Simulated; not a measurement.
Geometry optimisation, DFT PBEsol, scalar-relativistic, plane waves, PAW.

input.yaml

```yaml
accuracy: low
crystal:
  lattice:
    - [5.8006, 0.0, 0.0]
    - [-2.9003, 5.023467, 0.0]
    - [0.0, 0.0, 16.24665]
  atoms:
    - { symbol: W, position: [0.0, 0.0, 0.0615512] }
    - { symbol: C, position: [0.3333333, 0.1666667, 0.1486799] }
    - { symbol: W, position: [0.0, 0.0, 0.2358086] }
    - { symbol: C, position: [0.3333333, 0.1666667, 0.3229373] }
    - { symbol: W, position: [0.0, 0.5, 0.0615512] }
    - { symbol: C, position: [0.3333333, 0.6666667, 0.1486799] }
    - { symbol: W, position: [0.0, 0.5, 0.2358086] }
    - { symbol: C, position: [0.3333333, 0.6666667, 0.3229373] }
    - { symbol: W, position: [0.5, 0.0, 0.0615512] }
    - { symbol: C, position: [0.8333333, 0.1666667, 0.1486799] }
    - { symbol: W, position: [0.5, 0.0, 0.2358086] }
    - { symbol: C, position: [0.8333333, 0.1666667, 0.3229373] }
    - { symbol: W, position: [0.5, 0.5, 0.0615512] }
    - { symbol: C, position: [0.8333333, 0.6666667, 0.1486799] }
    - { symbol: W, position: [0.5, 0.5, 0.2358086] }
    - { symbol: C, position: [0.8333333, 0.6666667, 0.3229373] }
    - { symbol: B, position: [0.0912307, 0.9321577, 0.4497327] }
    - { symbol: F, position: [0.2725731, 0.8605349, 0.4618275] }
    - { symbol: F, position: [0.1628488, 1.1851164, 0.4618275] }
    - { symbol: F, position: [-0.1617296, 0.7508217, 0.4618275] }
basis:
  ecutwfc: 420.0
kpoints:
  mp_grid: { grid: [2, 2, 1] }
hamiltonian:
  xc: pbesol
  pseudopotentials: { kind: paw, paw: { folder: soft_1 } }
scf:
  occupations: { method: fermi_dirac, width: 0.15 }
  lower_state_search: "off"
relax:
  f_tol: 0.08
  max_steps: 25
  adjacent_minimum: "off"
  constraints: [{ sites: [0, 4, 8, 12] }]
```

Command:

```bash
$ dft run input.yaml --threads 2 --pin off --max-ram 5120MiB --backend cpu --events-out ev --progress --plain --runs-dir out
```

Where does it end, and by what steps?

The run converged. The threshold is loose, so the end isn't yet a minimum. Limits of this set-up: coarse k mesh, thin slab, slab without dipole correction, no dispersion correction for a molecule that may bind weakly, PAW files made for another functional, low accuracy level. After 7 steps the energy has fallen by 4.177 eV; B17 moved furthest, 0.70 Å.

```
step  energy less start (eV)  largest force component (eV/Å)  accepted
   0                  0.0000                           4.850       yes
   1                 -3.5351                           1.535       yes
   2                 -3.9792                           0.872       yes
   3                 -4.0742                           0.629       yes
   4                 -3.9414                           1.122        no
   5                 -4.1594                           0.171       yes
   6                 -4.1701                           0.096       yes
   7                 -4.1767                           0.067       yes
```

```xyz
20
Lattice="5.8006 0.0000 0.0000 -2.9003 5.0235 0.0000 0.0000 0.0000 16.2466" Properties=species:S:1:pos:R:3
W 0.000 0.000 1.000
C 1.451 0.837 2.298
W 0.001 -0.001 3.843
C 1.451 0.837 4.948
W -1.450 2.512 1.000
C 0.000 3.349 2.297
W -1.449 2.511 3.843
C 0.002 3.348 4.945
W 2.900 0.000 1.000
C 4.352 0.837 2.298
W 2.901 0.000 3.842
C 4.349 0.837 4.946
W 1.450 2.512 1.000
C 2.901 3.349 2.298
W 1.451 2.510 3.842
C 2.900 3.346 4.946
B -2.260 4.747 7.994
F -0.991 4.386 7.982
F -2.586 6.024 8.056
F -3.205 3.827 8.017
```

Time of the run: 50 s on 2 threads of Arm Neoverse V1 (shared host), peak memory 0.97 GiB.
